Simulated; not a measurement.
# CH₃BF₂Si: one molecule under many settings

Aim: run CH₃BF₂Si under a spread of inputs, and see what each costs and gives.

Method: the settings change from run to run; program: unnamed code, Gaussian basis.

**1. The relaxed structure**

The structure was relaxed beforehand with PBE0-D4 in a triple-zeta def2 set.

SMILES `F[Si]1(F)BC1`, 8 atoms, charge 0, spin multiplicity 1.

Atoms are counted from 1 here; the program's logs count them from 0.

Bond lengths: F1–Si2 1.586 Å, Si2–F3 1.583 Å, Si2–B4 1.867 Å, Si2–C5 2.008 Å, B4–C5 1.489 Å, B4–H6 1.185 Å, C5–H7 1.089 Å, C5–H8 1.100 Å. Angles: F1–Si2–F3 103.8°, F1–Si2–B4 129.4°, F1–Si2–C5 105.8°, F3–Si2–B4 126.7°, F3–Si2–C5 124.7°, B4–Si2–C5 45.0°, Si2–B4–C5 72.5°, Si2–B4–H6 139.0°, C5–B4–H6 130.2°, Si2–C5–B4 62.5°, Si2–C5–H7 148.8°, Si2–C5–H8 80.2°, B4–C5–H7 123.8°, B4–C5–H8 124.6°, H7–C5–H8 109.6°.

**2. wB97X-V/6-31G**

Set apart from the defaults: charge +1, multiplicity 2, high accuracy.

The input, in.yaml:

```yaml
crystal:
  periodic: [false, false, false]
  atoms:
    - {symbol: F, position_ang: [2.092051, 0.667824, -0.426361]}
    - {symbol: Si, position_ang: [0.881256, 0.272922, 0.519489]}
    - {symbol: F, position_ang: [1.556707, -0.602529, 1.652954]}
    - {symbol: B, position_ang: [-0.937779, 0.647660, 0.332882]}
    - {symbol: C, position_ang: [-0.581219, -0.364915, -0.699358]}
    - {symbol: H, position_ang: [-1.905962, 0.740710, 1.009888]}
    - {symbol: H, position_ang: [-1.246724, -1.166268, -1.016400]}
    - {symbol: H, position_ang: [0.233868, -0.252404, -1.428893]}
basis:
  gaussian: {orbitals: 6-31G}
total_charge: 1
magnetization: {spin_polarized: true, initial_magnetization: 1}
hamiltonian: {xc: {name: wB97X-V}}
accuracy: high
output: {forces: true}
```

The run is started by

```sh
$ dft run in.yaml --threads 2 --pin off --events-out ev --progress --plain --max-ram 4352MiB
```

Standard output:

```text
Functional definition: wB97X-V
  name "wB97X-V"
  cite "Mardirossian & Head-Gordon, Phys. Chem. Chem. Phys. 16, 9904 (2014) doi:10.1039/C3CP54374A"
  cite "Becke, J. Chem. Phys. 107, 8554 (1997) doi:10.1063/1.475007"
  cite "Vydrov & Van Voorhis, J. Chem. Phys. 133, 244103 (2010) doi:10.1063/1.3521275"
  parameter omega = 0.3/bohr
  parameter cx = 0.167
  parameter cx1 = 0.603
  parameter cx2 = 1.194
  parameter css0 = 0.556
  parameter css1 = -0.257
  parameter cos0 = 1.219
  parameter cos1 = -1.850
  parameter b = 6.0
  parameter c = 0.01
  exchange = spin_sum(e_x_unif_sr(omega)*poly(b97_u_x, 1 - cx, cx1, cx2)) + cx*exact_x_sr(omega) + exact_x_lr(omega)
  correlation = spin_sum(e_c_pw_same_spin*poly(b97_u_same, css0, css1))
      + integral(e_c_pw_opposite_spin*poly(b97_u_opposite, cos0, cos1)) + vv10(b, c)
1336 factors; integrals over basis functions are off by at most 3.6e-9 eV
331 factors; integrals over basis functions are off by at most 2.2e-9 eV
mean field evaluation 1: about -15047.6591 eV, gradient 5.0e1 eV
mean field evaluation 2: about -15045.3077 eV, gradient 6.1e1 eV
mean field evaluation 4: about -15056.6364 eV, gradient 1.8e0 eV
mean field evaluation 8: about -15056.7807 eV, gradient 4.3e-1 eV
mean field evaluation 16: about -15056.7992 eV, gradient 1.7e-2 eV
mean field evaluation 32: about -15056.7992 eV, gradient 7.3e-7 eV
mean field -15056.79924659 eV, -553.3271664470 hartree, gradient 5.0e-8 eV, S^2 0.757651; 2 other end points of the search recorded, 0 dependent functions left out
the calculation of the forces begins
reference -15056.79924643 eV, -553.3271664410 hartree; 23, 22 occupied and 32, 33 virtual orbitals, 1336 factors
Total energy: -15056.79924643 eV, -553.3271664410 hartree
Atom 0 at     2.092051     0.667824    -0.426361 Å, force     1.799608     1.032867    -1.901309 eV/Å
Atom 1 at     0.881256     0.272922     0.519489 Å, force     1.105785     0.437662     2.265735 eV/Å
Atom 2 at     1.556707    -0.602529     1.652954 Å, force     0.961571    -1.603781     2.122362 eV/Å
Atom 3 at    -0.937779     0.647660     0.332882 Å, force    -2.698880    -0.223332    -0.152138 eV/Å
Atom 4 at    -0.581219    -0.364915    -0.699358 Å, force    -1.297279     0.363436    -2.345280 eV/Å
Atom 5 at    -1.905962     0.740710     1.009888 Å, force     0.192017     0.675557     0.003920 eV/Å
Atom 6 at    -1.246724    -1.166268    -1.016400 Å, force     0.146940    -0.724424     0.724779 eV/Å
Atom 7 at     0.233868    -0.252404    -1.428893 Å, force    -0.209763     0.042016    -0.718069 eV/Å
Dipole moment:    -1.105555     0.121621    -0.370539 e Å
```

It took 24 s on 2 threads of Intel Xeon 6975P-C, shared host; peak memory 0.58 GiB.

Largest force 2.829 eV/Å, ⟨S²⟩ 0.758.

**3. wB97X/6-31G***

Options: the search for lower states set to off.

in.yaml, as its differences from that of step 2:

```diff
@@ -12,7 +12,5 @@
 basis:
-  gaussian: {orbitals: 6-31G}
-total_charge: 1
-magnetization: {spin_polarized: true, initial_magnetization: 1}
-hamiltonian: {xc: {name: wB97X-V}}
-accuracy: high
+  gaussian: {orbitals: "6-31G*"}
+hamiltonian: {xc: {name: wB97X}}
+scf: {lower_state_search: off}
 output: {forces: true}
```

The command is unchanged.

Standard output:

```text
Functional definition: wB97X
  name "wB97X"
  cite "Chai & Head-Gordon, J. Chem. Phys. 128, 084106 (2008) doi:10.1063/1.2834918"
  cite "Becke, J. Chem. Phys. 107, 8554 (1997) doi:10.1063/1.475007"
  parameter omega = 0.3/bohr
  parameter cx = 0.157706
  parameter cx1 = 0.726479
  parameter cx2 = 1.04760
  parameter cx3 = -5.70635
  parameter cx4 = 13.2794
  parameter css1 = -4.33879
  parameter css2 = 18.2308
  parameter css3 = -31.7430
  parameter css4 = 17.2901
  parameter cos1 = 2.37031
  parameter cos2 = -11.3995
  parameter cos3 = 6.58405
  parameter cos4 = -3.78132
  # The coefficients of nought are those of the uniform gas.
  exchange = spin_sum(e_x_unif_sr(omega)*poly(b97_u_x, 1 - cx, cx1, cx2, cx3, cx4)) + cx*exact_x_sr(omega)
      + exact_x_lr(omega)
  correlation = spin_sum(e_c_pw_same_spin*poly(b97_u_same, 1, css1, css2, css3, css4))
      + integral(e_c_pw_opposite_spin*poly(b97_u_opposite, 1, cos1, cos2, cos3, cos4))
these checks for a lower state are left out or cut short: stability, starts, cluster_reference, orbital_swaps, neighbouring_geometries, increment
794 factors; integrals over basis functions are off by at most 1.0e-3 eV
205 factors; integrals over basis functions are off by at most 4.0e-6 eV
mean field evaluation 1: about -15068.4893 eV, gradient 4.4e1 eV
mean field evaluation 2: about -15069.3147 eV, gradient 4.3e1 eV
mean field evaluation 4: about -15072.1641 eV, gradient 1.6e0 eV
mean field evaluation 8: about -15072.2925 eV, gradient 1.3e-1 eV
mean field evaluation 16: about -15072.2926 eV, gradient 2.1e-4 eV
mean field -15072.29260912 eV, -553.8965370182 hartree, gradient 7.8e-6 eV, S^2 0.000000; 0 other end points of the search recorded, 0 dependent functions left out
the calculation of the forces begins
reference -15072.29258200 eV, -553.8965360215 hartree; 23, 23 occupied and 62, 62 virtual orbitals, 794 factors
Total energy: -15072.29258200 eV, -553.8965360215 hartree
Atom 0 at     2.092051     0.667824    -0.426361 Å, force     0.414450     0.168074    -0.404901 eV/Å
Atom 1 at     0.881256     0.272922     0.519489 Å, force    -0.764541     0.140470    -0.012629 eV/Å
Atom 2 at     1.556707    -0.602529     1.652954 Å, force     0.260664    -0.378301     0.475873 eV/Å
Atom 3 at    -0.937779     0.647660     0.332882 Å, force     0.053367     0.222375     0.038883 eV/Å
Atom 4 at    -0.581219    -0.364915    -0.699358 Å, force     0.198364    -0.121288    -0.143309 eV/Å
Atom 5 at    -1.905962     0.740710     1.009888 Å, force    -0.078117    -0.007002     0.058474 eV/Å
Atom 6 at    -1.246724    -1.166268    -1.016400 Å, force    -0.027231    -0.071184     0.033012 eV/Å
Atom 7 at     0.233868    -0.252404    -1.428893 Å, force    -0.056956     0.046857    -0.045402 eV/Å
Dipole moment:    -0.092418    -0.053177    -0.121192 e Å
Checks for a lower state left out: stability, starts, cluster_reference, orbital_swaps, neighbouring_geometries, increment
```

It took 1.6 s on 2 threads of Intel Xeon 6975P-C, shared host.

Largest force 0.777 eV/Å, dipole 0.78 D.

**4. RPBE/def2-TZVP**

Set apart from the defaults: unrestricted orbitals, atoms shaken by 0.03 Å, D3(BJ) dispersion.

The input, in.yaml:

```yaml
crystal:
  periodic: [false, false, false]
  atoms:
    - {symbol: F, position_ang: [2.098992, 0.656891, -0.437904]}
    - {symbol: Si, position_ang: [0.874330, 0.202595, 0.520825]}
    - {symbol: F, position_ang: [1.532233, -0.616468, 1.636914]}
    - {symbol: B, position_ang: [-0.968699, 0.678148, 0.315775]}
    - {symbol: C, position_ang: [-0.573558, -0.384594, -0.683821]}
    - {symbol: H, position_ang: [-1.958064, 0.723014, 0.990388]}
    - {symbol: H, position_ang: [-1.244806, -1.188225, -0.996545]}
    - {symbol: H, position_ang: [0.234005, -0.212677, -1.443906]}
basis:
  gaussian: {orbitals: def2-TZVP}
magnetization: {spin_polarized: true, initial_magnetization: 0}
hamiltonian: {xc: {name: RPBE}, dispersion: d3bj}
output: {forces: true}
```

Launched as before.

Standard output:

```text
Functional definition: RPBE
  name "RPBE"
  cite "Hammer, Hansen & Nørskov, Phys. Rev. B 59, 7413 (1999) doi:10.1103/PhysRevB.59.7413"
  cite "Perdew, Burke & Ernzerhof, Phys. Rev. Lett. 77, 3865 (1996) doi:10.1103/PhysRevLett.77.3865"
  parameter kappa = 0.804
  parameter beta = 0.06672455060314922
  exchange = rpbe_x(kappa = kappa, mu = beta*pi^2/3)
  correlation = pbe_c(beta = beta)
1045 factors; their error is unknown
mean field evaluation 1: about -15064.9361 eV, gradient 5.3e1 eV
mean field evaluation 2: about -15034.8143 eV, gradient 8.6e1 eV
mean field evaluation 4: about -15076.4717 eV, gradient 1.1e1 eV
mean field evaluation 8: about -15076.9740 eV, gradient 1.6e-1 eV
mean field evaluation 16: about -15076.9543 eV, gradient 5.2e-4 eV
mean field -15076.95425608 eV, -554.0678493844 hartree, gradient 4.2e-5 eV, S^2 0.000000; 0 other end points of the search recorded, 0 dependent functions left out
the calculation of the forces begins
reference -15076.95429751 eV, -554.0678509068 hartree; 23, 23 occupied and 156, 156 virtual orbitals, 1045 factors
Total energy: -15077.90747120 eV, -554.1028793937 hartree
Atom 0 at     2.098992     0.656891    -0.437904 Å, force    -0.000173    -0.079441     0.031058 eV/Å
Atom 1 at     0.874330     0.202595     0.520825 Å, force    -1.535555     2.205939    -2.062169 eV/Å
Atom 2 at     1.532233    -0.616468     1.636914 Å, force     1.230306    -1.711355     2.157463 eV/Å
Atom 3 at    -0.968699     0.678148     0.315775 Å, force     0.462664    -0.289500     0.317914 eV/Å
Atom 4 at    -0.573558    -0.384594    -0.683821 Å, force     0.085291     0.056070    -0.455752 eV/Å
Atom 5 at    -1.958064     0.723014     0.990388 Å, force     0.099070     0.092693    -0.095966 eV/Å
Atom 6 at    -1.244806    -1.188225    -0.996545 Å, force     0.035234    -0.120948    -0.118151 eV/Å
Atom 7 at     0.234005    -0.212677    -1.443906 Å, force    -0.376837    -0.153457     0.225603 eV/Å
Dipole moment:    -0.124965    -0.140195    -0.116636 e Å
```

Run time: 2.1 s. Hardware: 2 threads of Intel Xeon 6975P-C, shared host.

Largest force 3.388 eV/Å, dipole 1.06 D, ⟨S²⟩ 0.000.

**5. RPBE/cc-pVTZ**

Options: charge -1, multiplicity 2, a point charge of 2.00 e beside it, D3(BJ) dispersion.

The input, in.yaml:

```yaml
crystal:
  periodic: [false, false, false]
  atoms:
    - {symbol: F, position_ang: [2.092051, 0.667824, -0.426361]}
    - {symbol: Si, position_ang: [0.881256, 0.272922, 0.519489]}
    - {symbol: F, position_ang: [1.556707, -0.602529, 1.652954]}
    - {symbol: B, position_ang: [-0.937779, 0.647660, 0.332882]}
    - {symbol: C, position_ang: [-0.581219, -0.364915, -0.699358]}
    - {symbol: H, position_ang: [-1.905962, 0.740710, 1.009888]}
    - {symbol: H, position_ang: [-1.246724, -1.166268, -1.016400]}
    - {symbol: H, position_ang: [0.233868, -0.252404, -1.428893]}
basis:
  gaussian: {orbitals: cc-pVTZ, point_charges: [{charge: 2.00, position_ang: [6.910, 0.346, -0.350]}]}
total_charge: -1
magnetization: {spin_polarized: true, initial_magnetization: 1}
hamiltonian: {xc: {name: RPBE}, dispersion: d3bj}
output: {forces: true}
```

Launched as before.

Standard output:

```text
Functional definition: RPBE
  name "RPBE"
  cite "Hammer, Hansen & Nørskov, Phys. Rev. B 59, 7413 (1999) doi:10.1103/PhysRevB.59.7413"
  cite "Perdew, Burke & Ernzerhof, Phys. Rev. Lett. 77, 3865 (1996) doi:10.1103/PhysRevLett.77.3865"
  parameter kappa = 0.804
  parameter beta = 0.06672455060314922
  exchange = rpbe_x(kappa = kappa, mu = beta*pi^2/3)
  correlation = pbe_c(beta = beta)
1123 factors; their error is unknown
mean field evaluation 1: about -15067.6289 eV, gradient 4.6e1 eV
mean field evaluation 2: about -14968.5087 eV, gradient 1.2e2 eV
mean field evaluation 4: about -15080.0161 eV, gradient 1.2e1 eV
mean field evaluation 8: about -15080.4440 eV, gradient 1.2e-1 eV
mean field evaluation 16: about -15080.3951 eV, gradient 1.1e-3 eV
mean field evaluation 32: about -15080.3759 eV, gradient 1.4e0 eV
mean field -15080.39514368 eV, -554.1942996713 hartree, gradient 1.3e-5 eV, S^2 0.755844; 4 other end points of the search recorded, 0 dependent functions left out
the calculation of the forces begins
reference -15080.39518356 eV, -554.1943011368 hartree; 24, 23 occupied and 172, 173 virtual orbitals, 1123 factors
Total energy: -15081.35029718 eV, -554.2294009149 hartree
Atom 0 at     2.092051     0.667824    -0.426361 Å, force     3.334779     0.726199    -1.665897 eV/Å
Atom 1 at     0.881256     0.272922     0.519489 Å, force    -5.030572     0.155618     0.444723 eV/Å
Atom 2 at     1.556707    -0.602529     1.652954 Å, force     2.046659    -1.667945     1.745147 eV/Å
Atom 3 at    -0.937779     0.647660     0.332882 Å, force    -0.724518     2.423614     1.135686 eV/Å
Atom 4 at    -0.581219    -0.364915    -0.699358 Å, force     1.936181    -1.575695    -1.119735 eV/Å
Atom 5 at    -1.905962     0.740710     1.009888 Å, force    -0.169839     0.206887     0.179404 eV/Å
Atom 6 at    -1.246724    -1.166268    -1.016400 Å, force    -0.019392    -0.675358     0.236329 eV/Å
Atom 7 at     0.233868    -0.252404    -1.428893 Å, force    -0.654354     0.404778    -1.021306 eV/Å
Dipole moment:     0.452743    -0.345871     0.003102 e Å
```

It took 4.5 s on 2 threads of Intel Xeon 6975P-C, shared host.

Largest force 5.053 eV/Å, ⟨S²⟩ 0.756.

(Part 1 of 2 ends here.)
